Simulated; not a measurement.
**Si2W3: random displacements**

The task, for Si2W3: compute energies and forces of randomly disturbed cells.

Program: an electronic-structure code. Level of theory: DFT PBEsol, scalar-relativistic, plane waves, PAW. These are calculated values, not measurements.

1 further run of the same task is left out (set aside as unsound or not needed). Runs told in other sessions of the task aren't counted.

**1. The starting structure**

The structure is tetragonal, space group P4/mbm (No. 127). The conventional cell has a = 6.582 Å, b = 6.582 Å, c = 3.275 Å, α = 90.00°, β = 90.00°, γ = 90.00°. Si (site symmetry m2m) is surrounded by 1 Si at 2.50 Å and 8 W at 2.52 to 2.57 Å. Around W (site symmetry 4/m) lie 4 Si at 2.57 Å. W (site symmetry m2m) is surrounded by 6 Si at 2.52 to 2.54 Å.

Coordinates:

```cif
data_structure
_symmetry_space_group_name_H-M 'P 1'
_symmetry_Int_Tables_number 1
_cell_length_a 6.5824
_cell_length_b 6.5824
_cell_length_c 3.2749
_cell_angle_alpha 90.000
_cell_angle_beta 90.000
_cell_angle_gamma 90.000
_cell_volume 141.90
loop_
_atom_site_label
_atom_site_type_symbol
_atom_site_fract_x
_atom_site_fract_y
_atom_site_fract_z
_atom_site_occupancy
Si1 Si 0.13408 0.63408 0.00000 1
Si2 Si 0.86592 0.36592 0.00000 1
Si3 Si 0.63408 0.86592 0.00000 1
Si4 Si 0.36592 0.13408 0.00000 1
W1 W 0.50000 0.50000 0.00000 1
W2 W 0.00000 0.00000 0.00000 1
W3 W 0.65986 0.15986 0.50000 1
W4 W 0.34014 0.84014 0.50000 1
W5 W 0.15986 0.34014 0.50000 1
W6 W 0.84014 0.65986 0.50000 1
```

It goes back to an entry of the Materials Project, which need not be the stable form.

It is the result of an earlier relaxation at this level (volume 14.19 Å³/atom; gap on the mesh: none (metal)).

**2. Zero of energy**

The reference gives a free energy of -64025.8384 eV, pressure -0.02 GPa, largest force 0.030 eV/Å and gap on the mesh none (metal). It was computed beforehand with the settings of the runs below.

**3. The scan: random displacements**

All atoms are moved at random with no net shift, in some cells together with a random strain.

**4. Point rms move = 0.086 Å**

Input file input.yaml:

```yaml
crystal:
  lattice:
    - [6.0296586324, 0.5303899773, -0.0074816113]
    - [0.5303899773, 6.7746520826, 0.1703088476]
    - [-0.0037222697, 0.0847324791, 3.208114688]
  atoms:
    - { symbol: Si, position: [0.1272431198, 0.6463565482, -0.0033756323] }
    - { symbol: Si, position: [0.8713406813, 0.3590275517, -0.014641253] }
    - { symbol: Si, position: [0.6368632607, 0.8503639199, -0.0100334405] }
    - { symbol: Si, position: [0.3615191225, 0.127275165, 9.09042e-05] }
    - { symbol: W, position: [0.4990376799, 0.4988111205, 0.0236811378] }
    - { symbol: W, position: [0.0033995219, 0.0082120306, -0.0087988654] }
    - { symbol: W, position: [0.6718878887, 0.1654057654, 0.4862328201] }
    - { symbol: W, position: [0.3333676661, 0.8467633621, 0.5208272699] }
    - { symbol: W, position: [0.1512312733, 0.3277835895, 0.5080111214] }
    - { symbol: W, position: [0.8441097858, 0.6700009471, 0.4980059378] }
basis:
  ecutwfc: 420
kpoints:
  mp_grid: { grid: [6, 6, 12] }
hamiltonian:
  xc: pbesol
scf:
  occupations: { method: gaussian, width: 0.15 }
output:
  forces: true
  stress: true
  eigenvalues: true
```

Launch:

```bash
$ dft run input.yaml --threads 2 --pin off --max-ram 5120MiB --backend cpu --events-out ev --progress --plain --runs-dir out
```

The log of the run, shortened:

```text
Warning: RAYON_NUM_THREADS=2 ignored (pool sized by the plan → 2); use --threads N
[...]
Pseudopotentials: kind: paw
Pseudopotential: Si, paw, valence charge 4, recommended cutoff 420 eV (normal), Si.paw
Pseudopotential: W, paw, valence charge 14, recommended cutoff 420 eV (normal), W.paw
Functional definition: PBEsol
[...]
Crystal: 10 atoms, lattice volume = 130.057 Å³
Basis set: ecut = 420 eV, 2549 PW (Γ), exchange–correlation on 90×96×48 points (8 copies of the dense FFT grid, shifted against one another)
Bands: 60, of which v1, the nominal top of the filled ones, is band 50 counted from 1 (49 counted from 0)
Symmetry: 1 space group operations
Space group: P1 (ITA 1), of the structure as read, at distance tolerance 5.1e-5 Å
k-points: 220 of 432 (time reversal used)
[...]
SCF iter   1: F=—  HF=-64021.853002 eV  |F-HF|=—  |Δ(HF+E_count)|=         —  Δρ=8.23e-3  dr2=1.28e-1  ethr=1.77e-3  ⟨swp⟩=6.1  Hψ=52909  notcnv=0
[...]
SCF iter   6: F=-64021.830022 eV  HF=-64021.830022 eV  |F-HF|=4.76e-8  |Δ(HF+E_count)|=   5.05e-7  Δρ=5.93e-6  dr2=7.06e-8  ethr=1.00e-10  ⟨swp⟩=9.4  Hψ=63272  notcnv=0
[...]
SCF converged after 6 iterations
Free energy (F): -64021.830022 eV
[...]
E sigma→0 (E₀):  -64021.802378 eV
Entropy (-TS):   -0.055288 eV (-5.529 meV/atom)
Fermi energy:    21.468333 eV
[...]
--- Forces (eV/Å), atoms counted from 1 ---
  atom   1  Si     1.44860173    -1.25301500     0.57111975
  atom   2  Si    -1.61888793     1.65573460     0.53763754
  atom   3  Si    -0.70844696     2.49631092     0.19609065
  atom   4  Si     1.81770534     0.14079644     0.69737590
  atom   5  W     -0.42134299    -0.09981648    -0.53077762
  atom   6  W     -1.07491732    -1.37569333     0.62674796
  atom   7  W     -1.72650142    -1.07856292     0.61595408
  atom   8  W      0.99896881    -0.37044487    -1.38677603
[...]
--- Stress (GPa, compression-positive) ---
       56.125804     -23.562186       1.547290
      -23.562187      29.800011      -8.771138
        1.547289      -8.771138      32.684820
  P = ⅓ Tr σ = 39.5369 GPa (395.369 kbar)
--- Band table (eV; the first three rows and the last of 220) ---
[...]
```

Wall time 32 s (2 threads of AMD EPYC 9R45 (Zen 5), shared host); peak memory 1.3 GiB.

**5. At rms move = 0.145 Å**

Input file input.yaml:

```yaml
crystal:
  lattice:
    - [6.5824376067, 0.0, 0.0]
    - [0.0, 6.5824376067, 0.0]
    - [0.0, 0.0, 3.2749106405]
  atoms:
    - { symbol: Si, position: [0.1326329654, 0.611375313, -0.022904888] }
    - { symbol: Si, position: [0.8432969608, 0.3587403443, 0.0124531327] }
    - { symbol: Si, position: [0.6496746514, 0.8790395362, -0.0393007936] }
    - { symbol: Si, position: [0.3576012564, 0.1390962545, -0.0099790989] }
    - { symbol: W, position: [0.5128134283, 0.4968696317, 0.0108706704] }
    - { symbol: W, position: [0.0238569196, -0.0101876904, 0.0202669498] }
    - { symbol: W, position: [0.6572019871, 0.1747922272, 0.5108066391] }
    - { symbol: W, position: [0.321492124, 0.8364516747, 0.5309407123] }
    - { symbol: W, position: [0.1634779222, 0.3341642947, 0.5205970119] }
    - { symbol: W, position: [0.8379517847, 0.6796584142, 0.4662496643] }
basis:
  ecutwfc: 420
kpoints:
  mp_grid: { grid: [6, 6, 12] }
hamiltonian:
  xc: pbesol
scf:
  occupations: { method: gaussian, width: 0.15 }
output:
  forces: true
  stress: true
  eigenvalues: true
```

Launch:

```bash
$ dft run input.yaml --threads 2 --pin off --max-ram 5120MiB --backend cpu --events-out ev --progress --plain --runs-dir out
```

The log of the run, shortened:

```text
[...]
SCF converged after 6 iterations
Free energy (F): -64024.425513 eV
[...]
E sigma→0 (E₀):  -64024.393989 eV
Entropy (-TS):   -0.063047 eV (-6.305 meV/atom)
Fermi energy:    19.703556 eV
[...]
--- Forces (eV/Å), atoms counted from 1 ---
  atom   1  Si    -0.02696722     1.13860364     1.53614773
  atom   2  Si     3.56736128     0.78776240    -0.29433188
  atom   3  Si    -1.51489404    -0.39709266     1.15470502
  atom   4  Si     1.97522432    -0.74607796     1.34957698
  atom   5  W     -1.92809579     1.40133873    -0.15738197
  atom   6  W     -2.29152275     0.58766262    -0.32742056
  atom   7  W     -1.09863855    -1.65862081    -0.47134118
  atom   8  W      1.59609183    -0.04875540    -1.46644755
[...]
--- Stress (GPa, compression-positive) ---
        4.424688      -0.240241      -0.673208
       -0.240241       5.022875      -0.251200
       -0.673208      -0.251200       4.942714
  P = ⅓ Tr σ = 4.7968 GPa (47.968 kbar)
--- Band table (eV; the first three rows and the last of 220) ---
[...]
```

Wall time 34 s (2 threads of AMD EPYC 9R45 (Zen 5), shared host); peak memory 1.4 GiB.

**6. At rms move = 0.138 Å**

Input file input.yaml:

```yaml
crystal:
  lattice:
    - [6.4009650082, 0.044930162, 0.245631648]
    - [0.044930162, 6.2442509607, -0.0491065238]
    - [0.1222072651, -0.0244315992, 3.1442397397]
  atoms:
    - { symbol: Si, position: [0.1369813585, 0.6394860724, -0.0151465294] }
    - { symbol: Si, position: [0.8583031629, 0.3713038714, -0.0224434942] }
    - { symbol: Si, position: [0.63788937, 0.8696278829, -0.0048686263] }
    - { symbol: Si, position: [0.3737935929, 0.119131818, -0.0224183558] }
    - { symbol: W, position: [0.4907241556, 0.4816567192, -0.0025795322] }
    - { symbol: W, position: [0.0119529549, 0.0203671635, 0.0585513582] }
    - { symbol: W, position: [0.6881760372, 0.1580651832, 0.509349558] }
    - { symbol: W, position: [0.3299007886, 0.8432126048, 0.5329415566] }
    - { symbol: W, position: [0.1461336764, 0.3329118114, 0.4789582382] }
    - { symbol: W, position: [0.8261449029, 0.6642368732, 0.4876558269] }
basis:
  ecutwfc: 420
kpoints:
  mp_grid: { grid: [6, 6, 12] }
hamiltonian:
  xc: pbesol
scf:
  occupations: { method: gaussian, width: 0.15 }
output:
  forces: true
  stress: true
  eigenvalues: true
```

Launch:

```bash
$ dft run input.yaml --threads 2 --pin off --max-ram 5120MiB --backend cpu --events-out ev --progress --plain --runs-dir out
```

The log of the run, shortened:

```text
Warning: RAYON_NUM_THREADS=2 ignored (pool sized by the plan → 2); use --threads N
[...]
[... 4 set-up lines as earlier in the session ...]
[...]
Crystal: 10 atoms, lattice volume = 125.471 Å³
Basis set: ecut = 420 eV, 2461 PW (Γ), exchange–correlation on 90×90×48 points (8 copies of the dense FFT grid, shifted against one another)
Bands: 60, of which v1, the nominal top of the filled ones, is band 50 counted from 1 (49 counted from 0)
[... 1 set-up line as earlier in the session ...]
Space group: P1 (ITA 1), of the structure as read, at distance tolerance 5.0e-5 Å
k-points: 220 of 432 (time reversal used)
[...]
SCF converged after 6 iterations
Free energy (F): -64021.950976 eV
[...]
E sigma→0 (E₀):  -64021.923552 eV
Entropy (-TS):   -0.054848 eV (-5.485 meV/atom)
Fermi energy:    22.515397 eV
[...]
--- Forces (eV/Å), atoms counted from 1 ---
  atom   1  Si    -1.86100880    -1.54044760     1.59612529
  atom   2  Si     0.65225277     1.70217313     1.16572013
  atom   3  Si    -0.75743979    -0.83543937     1.12036084
  atom   4  Si     0.26980320     3.19098266     1.62405818
  atom   5  W      0.10419392     1.44443764     0.53372701
  atom   6  W     -0.73360221    -3.55564403    -1.85648106
  atom   7  W     -1.72398222    -0.62052283    -0.65163414
  atom   8  W      2.07465157    -1.10307230    -3.32977631
[...]
--- Stress (GPa, compression-positive) ---
       49.015483      -0.033714     -16.948184
       -0.033715      54.796075       5.919948
      -16.948184       5.919948      46.224102
  P = ⅓ Tr σ = 50.0119 GPa (500.119 kbar)
--- Band table (eV; the first three rows and the last of 220) ---
[...]
```

It took 30 s on 2 threads of AMD EPYC 9R45 (Zen 5), shared host; peak memory 1.3 GiB.

**7. Point rms move = 0.568 Å**

Input file input.yaml:

```yaml
crystal:
  lattice:
    - [6.5400009203, 0.0309686566, -0.0333821108]
    - [0.0309686566, 6.5535259648, -0.0328098213]
    - [-0.0166083503, -0.0163236234, 3.2956549185]
  atoms:
    - { symbol: Si, position: [0.0268832802, 0.6609367761, -0.0474551186] }
    - { symbol: Si, position: [0.8520969967, 0.3796574126, -0.0495650612] }
    - { symbol: Si, position: [0.5259952146, 0.8567577634, 0.0733143483] }
    - { symbol: Si, position: [0.4290104954, 0.0711093138, 0.1056957645] }
    - { symbol: W, position: [0.5294620013, 0.5357750764, 0.1262553334] }
    - { symbol: W, position: [0.0029324709, 0.0237315761, -0.0864174832] }
    - { symbol: W, position: [0.6934625356, 0.0724101994, 0.5242152922] }
    - { symbol: W, position: [0.3753284104, 0.9040896377, 0.3793223463] }
    - { symbol: W, position: [0.1313536992, 0.3383802724, 0.528356623] }
    - { symbol: W, position: [0.9334748957, 0.6571519723, 0.4462779553] }
basis:
  ecutwfc: 420
kpoints:
  mp_grid: { grid: [6, 6, 12] }
hamiltonian:
  xc: pbesol
scf:
  occupations: { method: gaussian, width: 0.15 }
output:
  forces: true
  stress: true
  eigenvalues: true
```

Launch:

```bash
$ dft run input.yaml --threads 2 --pin off --max-ram 5120MiB --backend cpu --events-out ev --progress --plain --runs-dir out
```

The log of the run, shortened:

```text
Warning: RAYON_NUM_THREADS=2 ignored (pool sized by the plan → 2); use --threads N
[...]
[... 4 set-up lines as earlier in the session ...]
[...]
Crystal: 10 atoms, lattice volume = 141.242 Å³
Basis set: ecut = 420 eV, 2775 PW (Γ), exchange–correlation on 90×90×48 points (8 copies of the dense FFT grid, shifted against one another)
Bands: 60, of which v1, the nominal top of the filled ones, is band 50 counted from 1 (49 counted from 0)
[... 1 set-up line as earlier in the session ...]
Space group: P1 (ITA 1), of the structure as read, at distance tolerance 5.2e-5 Å
k-points: 220 of 432 (time reversal used)
[...]
SCF converged after 8 iterations
Free energy (F): -63957.251983 eV
[...]
E sigma→0 (E₀):  -63957.216319 eV
Entropy (-TS):   -0.071327 eV (-7.133 meV/atom)
Fermi energy:    18.826764 eV
[...]
--- Forces (eV/Å), atoms counted from 1 ---
  atom   1  Si    19.22015940     1.03788415    -2.24520104
  atom   2  Si    -3.15518610    -2.94554481     1.31811923
  atom   3  Si    64.19812276   -42.20235242   -54.47255115
  atom   4  Si    -1.16885823    83.18616349   -42.68098181
  atom   5  W     -1.82273429    -7.65565922    -0.03436592
  atom   6  W      3.06600829    -0.72175922     2.16442566
  atom   7  W      5.01625766     6.12981389     2.21350554
  atom   8  W    -71.60128490   -38.91451148    93.51370579
[...]
--- Stress (GPa, compression-positive) ---
      105.030082     -12.218618     -70.379264
      -12.218618     149.096828     -31.476007
      -70.379263     -31.476006     196.546185
  P = ⅓ Tr σ = 150.2244 GPa (1502.244 kbar)
--- Band table (eV; the first three rows and the last of 220) ---
[...]
```

Run time: 40 s. Hardware: 2 threads of AMD EPYC 9R45 (Zen 5), shared host; peak memory 1.4 GiB.

**8. The scan collected**

The scan, with free energies counted from the undisturbed cell:

```csv
rms move (Å),ΔE (meV/atom),largest force (eV/Å),shortest distance (Å),pressure (GPa)
0.000,0.0,0.03,2.50,0.0
0.086,400.8,3.33,2.24,39.5
0.138,388.7,4.08,2.23,50.0
0.145,141.3,3.67,2.36,4.8
0.568,6858.6,124.04,1.45,150.2
```

**9. Results**

| quantity | value |
| --- | --- |
| costliest cell | 6858.6 meV/atom at an rms move of 0.568 Å |

**Reading.** The cost runs from 141.3 to 6858.6 meV/atom. Energy over the square of the rms move lies between 6.7 and 54.7 eV/Å² per atom; a harmonic solid under isotropic random moves would keep it roughly constant, while strain and close contacts change it. The runs treat W without spin-orbit coupling. Where forces pass 15 eV/Å atoms stand far too close, the PAW spheres overlap strongly and those numbers are rough.
